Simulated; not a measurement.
**C₂H₅NSeSi: a spread of methods and bases**

Aim: run C₂H₅NSeSi under a spread of inputs, and see what each costs and gives.

The runs use an electronic-structure code, Gaussian basis; the settings change from run to run.

## 1. The geometry

An earlier PBE0-D4 in a triple-zeta def2 set relaxation fixed the geometry.

SMILES `C[SiH]1N=C[Se]1`, 10 atoms, charge 0, spin multiplicity 1.

Atoms are counted from 1 here; the program's logs count them from 0.

Bond lengths: C1–Si2 1.851 Å, C1–H6 1.091 Å, C1–H7 1.093 Å, C1–H8 1.094 Å, Si2–N3 1.764 Å, Si2–Se5 2.310 Å, Si2–H9 1.483 Å, N3–C4 1.268 Å, C4–Se5 1.958 Å, C4–H10 1.094 Å. Angles: Si2–C1–H6 110.6°, Si2–C1–H7 110.5°, Si2–C1–H8 109.9°, H6–C1–H7 108.7°, H6–C1–H8 108.9°, H7–C1–H8 108.3°, C1–Si2–N3 115.2°, C1–Si2–Se5 116.8°, C1–Si2–H9 112.2°, N3–Si2–Se5 84.3°, N3–Si2–H9 112.3°, Se5–Si2–H9 113.3°, Si2–N3–C4 95.7°, N3–C4–Se5 116.2°, N3–C4–H10 125.4°, Se5–C4–H10 118.4°, Si2–Se5–C4 63.7°.

Geometry (Å):

```xyz
10
charge 0, multiplicity 1
C    -0.87924   -1.12285    0.84450
Si    0.04311    0.43142    0.44671
N    -0.24708    1.08451   -1.16565
C     0.94990    0.96425   -1.56767
Se    2.21830    0.19247   -0.29177
H    -0.74900   -1.85986    0.05047
H    -0.51982   -1.55123    1.78322
H    -1.94542   -0.90490    0.95315
H    -0.10637    1.45935    1.50541
H     1.31853    1.25552   -2.55548
```

## 2. B97M-V/cc-pVTZ-DK

Options: atoms shaken by 0.08 Å.

File in.yaml:

```yaml
crystal:
  periodic: [false, false, false]
  atoms:
    - {symbol: C, position_ang: [-0.980888, -1.182051, 0.956377]}
    - {symbol: Si, position_ang: [0.177441, 0.504906, 0.417207]}
    - {symbol: N, position_ang: [-0.303056, 1.217956, -1.147434]}
    - {symbol: C, position_ang: [0.937318, 1.010455, -1.554166]}
    - {symbol: Se, position_ang: [2.236556, 0.218498, -0.331432]}
    - {symbol: H, position_ang: [-0.529558, -1.743466, 0.139750]}
    - {symbol: H, position_ang: [-0.548159, -1.501705, 1.674923]}
    - {symbol: H, position_ang: [-1.840102, -0.918061, 1.033503]}
    - {symbol: H, position_ang: [-0.231306, 1.321164, 1.640378]}
    - {symbol: H, position_ang: [1.270580, 1.176162, -2.501618]}
basis:
  gaussian: {orbitals: cc-pVTZ-DK}
hamiltonian: {xc: {name: B97M-V}}
```

Launch:

```console
dft run in.yaml --threads 4 --pin off --events-out ev --progress --plain --max-ram 10444MiB
```

The log of the run:

```text
Functional definition: B97M-V
  name "B97M-V"
  cite "Mardirossian & Head-Gordon, J. Chem. Phys. 142, 074111 (2015) doi:10.1063/1.4907719"
  cite "Becke, J. Chem. Phys. 107, 8554 (1997) doi:10.1063/1.475007"
  cite "Vydrov & Van Voorhis, J. Chem. Phys. 133, 244103 (2010) doi:10.1063/1.3521275"
  # Of w^i u^j: cxij and so on, Table III.
  parameter cx00 = 1.000
  parameter cx01 = 1.308
  parameter cx02 = 1.901
  parameter cx10 = 0.416
  parameter cx11 = 3.070
  parameter css00 = 1.000
  parameter css02 = -1.855
  parameter css10 = -5.668
  parameter css32 = -20.497
  parameter css42 = -20.364
  parameter cos00 = 1.000
  parameter cos01 = 1.573
  parameter cos03 = -6.298
  parameter cos10 = 2.535
  parameter cos32 = -6.427
  parameter b = 6.0
  parameter c = 0.01
  gx(w, u) = cx00 + cx01*u + cx02*u^2 + (cx10 + cx11*u)*w
  gss(w, u) = css00 + css02*u^2 + css10*w + (css32*w^3 + css42*w^4)*u^2
  gos(w, u) = cos00 + cos01*u + cos03*u^3 + cos10*w + cos32*w^3*u^2
  exchange = spin_sum(e_x_unif_s*gx(b97_w, b97_u_x))
  correlation = spin_sum(e_c_pw_mod_same_spin*gss(b97_w, b97_u_same))
      + integral(e_c_pw_mod_opposite_spin*gos(b97_w_opposite, b97_u_opposite)) + vv10(b, c)
1453 factors; their error is unknown
mean field evaluation 1: about -77624.4495 eV, gradient 9.0e1 eV
mean field evaluation 2: about -77506.3669 eV, gradient 2.0e2 eV
mean field evaluation 4: about -77639.2723 eV, gradient 4.3e1 eV
mean field evaluation 8: about -77643.6397 eV, gradient 3.3e-1 eV
mean field evaluation 16: about -77643.5955 eV, gradient 2.0e-3 eV
mean field -77643.59554038 eV, -2853.3495073897 hartree, gradient 4.0e-5 eV, S^2 0.000000; 0 other end points of the search recorded, 0 dependent functions left out
reference -77643.59559648 eV, -2853.3495094512 hartree; 36, 36 occupied and 201, 201 virtual orbitals, 1453 factors
Total energy: -77643.59559648 eV, -2853.3495094512 hartree
Relativity: scalar
```

Run time: 3 s. Hardware: 4 threads of AMD EPYC 9R45, shared host; peak memory 0.44 GiB.

## 3. r2SCAN0/def2-SVPD

Options: a grid of angular degree 23.

File in.yaml:

```yaml
crystal:
  periodic: [false, false, false]
  atoms:
    - {symbol: C, position_ang: [-0.879244, -1.122845, 0.844500]}
    - {symbol: Si, position_ang: [0.043112, 0.431424, 0.446712]}
    - {symbol: N, position_ang: [-0.247085, 1.084512, -1.165650]}
    - {symbol: C, position_ang: [0.949895, 0.964250, -1.567675]}
    - {symbol: Se, position_ang: [2.218300, 0.192473, -0.291769]}
    - {symbol: H, position_ang: [-0.749001, -1.859862, 0.050473]}
    - {symbol: H, position_ang: [-0.519816, -1.551228, 1.783221]}
    - {symbol: H, position_ang: [-1.945419, -0.904898, 0.953155]}
    - {symbol: H, position_ang: [-0.106371, 1.459350, 1.505413]}
    - {symbol: H, position_ang: [1.318529, 1.255524, -2.555479]}
basis:
  gaussian: {orbitals: def2-SVPD, final_grid: {core_spheres: 8, valence_spheres: 7, degree: 23}}
hamiltonian: {xc: {name: r2SCAN0}}
```

Same command.

The log of the run, shortened:

```text
Functional definition: r2SCAN0
  name "r2SCAN0"
  cite "Bursch, Neugebauer, Ehlert & Grimme, J. Chem. Phys. 156, 134105 (2022) doi:10.1063/5.0086040"
  cite "Furness, Kaplan, Ning, Perdew & Sun, J. Phys. Chem. Lett. 11, 8208 (2020) doi:10.1021/acs.jpclett.0c02405"
  cite "Furness, Kaplan, Ning, Perdew & Sun, J. Phys. Chem. Lett. 11, 9248 (2020) doi:10.1021/acs.jpclett.0c03077"
  parent r2scan
[...]
1552 factors; their error is unknown
[...]
mean field -76856.48004460 eV, -2824.4235464457 hartree, gradient 5.3e-5 eV, S^2 0.000000; 0 other end points of the search recorded, 0 dependent functions left out
reference -76856.48006145 eV, -2824.4235470650 hartree; 36, 36 occupied and 129, 129 virtual orbitals, 1552 factors
Total energy: -76856.48006145 eV, -2824.4235470650 hartree
```

It took 0.8 s on 4 threads of AMD EPYC 9R45, shared host; peak memory 0.4 GiB.

## 4. r2SCAN0/cc-pVTZ

This run has charge +1, multiplicity 2, atoms shaken by 0.03 Å, the search for lower states set to full.

File in.yaml:

```yaml
crystal:
  periodic: [false, false, false]
  atoms:
    - {symbol: C, position_ang: [-0.836239, -1.033072, 0.864154]}
    - {symbol: Si, position_ang: [0.041990, 0.446595, 0.452466]}
    - {symbol: N, position_ang: [-0.215532, 1.090831, -1.152371]}
    - {symbol: C, position_ang: [0.971691, 0.983621, -1.533362]}
    - {symbol: Se, position_ang: [2.191513, 0.190636, -0.319661]}
    - {symbol: H, position_ang: [-0.751534, -1.832641, 0.083798]}
    - {symbol: H, position_ang: [-0.476557, -1.550260, 1.802198]}
    - {symbol: H, position_ang: [-1.945416, -0.931451, 0.951916]}
    - {symbol: H, position_ang: [-0.056687, 1.507571, 1.528406]}
    - {symbol: H, position_ang: [1.328036, 1.272561, -2.585934]}
basis:
  gaussian: {orbitals: cc-pVTZ}
total_charge: 1
magnetization: {spin_polarized: true, initial_magnetization: 1}
hamiltonian: {xc: {name: r2SCAN0}}
scf: {lower_state_search: full}
output: {forces: true}
```

Launched as before.

The log of the run, shortened:

```text
Functional definition: r2SCAN0
  name "r2SCAN0"
  cite "Bursch, Neugebauer, Ehlert & Grimme, J. Chem. Phys. 156, 134105 (2022) doi:10.1063/5.0086040"
  cite "Furness, Kaplan, Ning, Perdew & Sun, J. Phys. Chem. Lett. 11, 8208 (2020) doi:10.1021/acs.jpclett.0c02405"
  cite "Furness, Kaplan, Ning, Perdew & Sun, J. Phys. Chem. Lett. 11, 9248 (2020) doi:10.1021/acs.jpclett.0c03077"
  parent r2scan
[...]
1527 factors; their error is unknown
[...]
mean field -76863.03999226 eV, -2824.6646200758 hartree, gradient 1.6e-5 eV, S^2 0.782898; 7 other end points of the search recorded, 0 dependent functions left out
[...]
reference -76863.04000324 eV, -2824.6646204792 hartree; 36, 35 occupied and 201, 202 virtual orbitals, 1527 factors
Total energy: -76863.04000324 eV, -2824.6646204792 hartree
Atom 0 at    -0.836239    -1.033072     0.864154 Å, force    -1.026569    -3.327314     0.344340 eV/Å
Atom 1 at     0.041990     0.446595     0.452466 Å, force    -1.513835     1.586597     2.167477 eV/Å
Atom 2 at    -0.215532     1.090831    -1.152371 Å, force    -0.596981    -0.148197     0.180022 eV/Å
Atom 3 at     0.971691     0.983621    -1.533362 Å, force     0.846334     1.178634    -3.684022 eV/Å
Atom 4 at     2.191513     0.190636    -0.319661 Å, force     1.485912    -0.570218     0.257889 eV/Å
Atom 5 at    -0.751534    -1.832641     0.083798 Å, force     0.154198     0.751287     0.459315 eV/Å
Atom 6 at    -0.476557    -1.550260     1.802198 Å, force    -0.350986     0.866924    -0.873909 eV/Å
Atom 7 at    -1.945416    -0.931451     0.951916 Å, force     0.911842     0.438864     0.112375 eV/Å
Atom 8 at    -0.056687     1.507571     1.528406 Å, force     0.364967    -0.395614    -0.636431 eV/Å
Atom 9 at     1.328036     1.272561    -2.585934 Å, force    -0.274883    -0.380963     1.672944 eV/Å
Dipole moment:     0.038079    -0.152870     0.105474 e Å
```

Wall time 24 s (4 threads of AMD EPYC 9R45, shared host); peak memory 1.5 GiB.

Largest force 3.959 eV/Å, ⟨S²⟩ 0.783.

## 5. wB97/def2-SVP

This run has the search for lower states set to light.

File in.yaml:

```yaml
crystal:
  periodic: [false, false, false]
  atoms:
    - {symbol: C, position_ang: [-0.879244, -1.122845, 0.844500]}
    - {symbol: Si, position_ang: [0.043112, 0.431424, 0.446712]}
    - {symbol: N, position_ang: [-0.247085, 1.084512, -1.165650]}
    - {symbol: C, position_ang: [0.949895, 0.964250, -1.567675]}
    - {symbol: Se, position_ang: [2.218300, 0.192473, -0.291769]}
    - {symbol: H, position_ang: [-0.749001, -1.859862, 0.050473]}
    - {symbol: H, position_ang: [-0.519816, -1.551228, 1.783221]}
    - {symbol: H, position_ang: [-1.945419, -0.904898, 0.953155]}
    - {symbol: H, position_ang: [-0.106371, 1.459350, 1.505413]}
    - {symbol: H, position_ang: [1.318529, 1.255524, -2.555479]}
basis:
  gaussian: {orbitals: def2-SVP}
hamiltonian: {xc: {name: wB97}}
scf: {lower_state_search: light}
output: {forces: true}
```

Launched as before.

The log of the run, shortened:

```text
Functional definition: wB97
  name "wB97"
  cite "Chai & Head-Gordon, J. Chem. Phys. 128, 084106 (2008) doi:10.1063/1.2834918"
  cite "Becke, J. Chem. Phys. 107, 8554 (1997) doi:10.1063/1.475007"
[...]
  # The coefficients of nought are those of the uniform gas.
[...]
      + integral(e_c_pw_opposite_spin*poly(b97_u_opposite, 1, cos1, cos2, cos3, cos4))
1320 factors; their error is unknown
419 factors; integrals over basis functions are off by at most 1.2e-5 eV
[...]
mean field -76862.87089400 eV, -2824.6584058294 hartree, gradient 2.5e-5 eV, S^2 0.000000; 0 other end points of the search recorded, 0 dependent functions left out
[...]
reference -76862.87088503 eV, -2824.6584054998 hartree; 36, 36 occupied and 81, 81 virtual orbitals, 1320 factors
Total energy: -76862.87088503 eV, -2824.6584054998 hartree
Atom 0 at    -0.879244    -1.122845     0.844500 Å, force     0.124543     0.201567    -0.040656 eV/Å
Atom 1 at     0.043112     0.431424     0.446712 Å, force     0.178417    -0.069838     0.320363 eV/Å
Atom 2 at    -0.247085     1.084512    -1.165650 Å, force    -0.201082     0.099868    -0.174692 eV/Å
Atom 3 at     0.949895     0.964250    -1.567675 Å, force     0.352737    -0.175251     0.244927 eV/Å
Atom 4 at     2.218300     0.192473    -0.291769 Å, force    -0.362803     0.094644    -0.070984 eV/Å
Atom 5 at    -0.749001    -1.859862     0.050473 Å, force     0.036125    -0.242317    -0.250018 eV/Å
Atom 6 at    -0.519816    -1.551228     1.783221 Å, force     0.098221    -0.149940     0.289127 eV/Å
Atom 7 at    -1.945419    -0.904898     0.953155 Å, force    -0.317792     0.051319     0.033525 eV/Å
Atom 8 at    -0.106371     1.459350     1.505413 Å, force    -0.008184     0.054647     0.068265 eV/Å
Atom 9 at     1.318529     1.255524    -2.555479 Å, force     0.099818     0.135300    -0.419857 eV/Å
Dipole moment:    -0.093950    -0.216070     0.208556 e Å
```

It took 1.2 s on 4 threads of AMD EPYC 9R45, shared host; peak memory 0.28 GiB.

Largest force 0.464 eV/Å, dipole 1.51 D.

## 6. B2GP-PLYP/def2-SVP

This run has unrestricted orbitals.

in.yaml, as its differences from that of step 5:

```diff
@@ -15,4 +15,4 @@
   gaussian: {orbitals: def2-SVP}
-hamiltonian: {xc: {name: wB97}}
-scf: {lower_state_search: light}
+magnetization: {spin_polarized: true, initial_magnetization: 0}
+hamiltonian: {xc: {name: B2GP-PLYP}}
 output: {forces: true}
```

The command is unchanged.

The log of the run, shortened:

```text
Functional definition: B2GP-PLYP
  name "B2GP-PLYP"
  cite "Karton, Tarnopolsky, Lamère, Schatz & Martin, J. Phys. Chem. A 112, 12868 (2008) doi:10.1021/jp801805p"
  cite "Becke, Phys. Rev. A 38, 3098 (1988) doi:10.1103/PhysRevA.38.3098"
  cite "Lee, Yang & Parr, Phys. Rev. B 37, 785 (1988) doi:10.1103/PhysRevB.37.785"
[...]
1167 factors; integrals over basis functions are off by at most 1.1e-3 eV
[...]
mean field -76827.15351055 eV, -2823.3458161977 hartree, gradient 3.9e-6 eV, S^2 0.000000; 0 other end points of the search recorded, 0 dependent functions left out
17 core orbitals not correlated: weight in the atoms' cores, before any rotation towards them, 1.000 or more for the frozen orbitals, at most 0.000 for the correlated occupied ones
reference -76827.15363288 eV, -2823.3458206931 hartree; 19, 19 occupied and 81, 81 virtual orbitals, 1167 factors
[...]
Atom 0 at    -0.879244    -1.122845     0.844500 Å, force     0.005201     0.025666    -0.001220 eV/Å
Atom 1 at     0.043112     0.431424     0.446712 Å, force    -0.097543     0.103126     0.494111 eV/Å
Atom 2 at    -0.247085     1.084512    -1.165650 Å, force    -0.529322     0.148355    -0.092320 eV/Å
Atom 3 at     0.949895     0.964250    -1.567675 Å, force     0.356984     0.004915    -0.228760 eV/Å
Atom 4 at     2.218300     0.192473    -0.291769 Å, force     0.286212    -0.093583     0.049516 eV/Å
Atom 5 at    -0.749001    -1.859862     0.050473 Å, force     0.021340    -0.134664    -0.138900 eV/Å
Atom 6 at    -0.519816    -1.551228     1.783221 Å, force     0.058194    -0.090462     0.170853 eV/Å
Atom 7 at    -1.945419    -0.904898     0.953155 Å, force    -0.186658     0.029636     0.019875 eV/Å
Atom 8 at    -0.106371     1.459350     1.505413 Å, force    -0.006752    -0.056559    -0.043051 eV/Å
Atom 9 at     1.318529     1.255524    -2.555479 Å, force     0.092345     0.063569    -0.230105 eV/Å
Dipole moment:    -0.104230    -0.211010     0.207335 e Å
```

Run time: 2.9 s. Hardware: 4 threads of AMD EPYC 9R45, shared host; peak memory 0.51 GiB.

Largest force 0.557 eV/Å, dipole 1.51 D, ⟨S²⟩ 0.000.

(Part 1 of 2 ends here.)
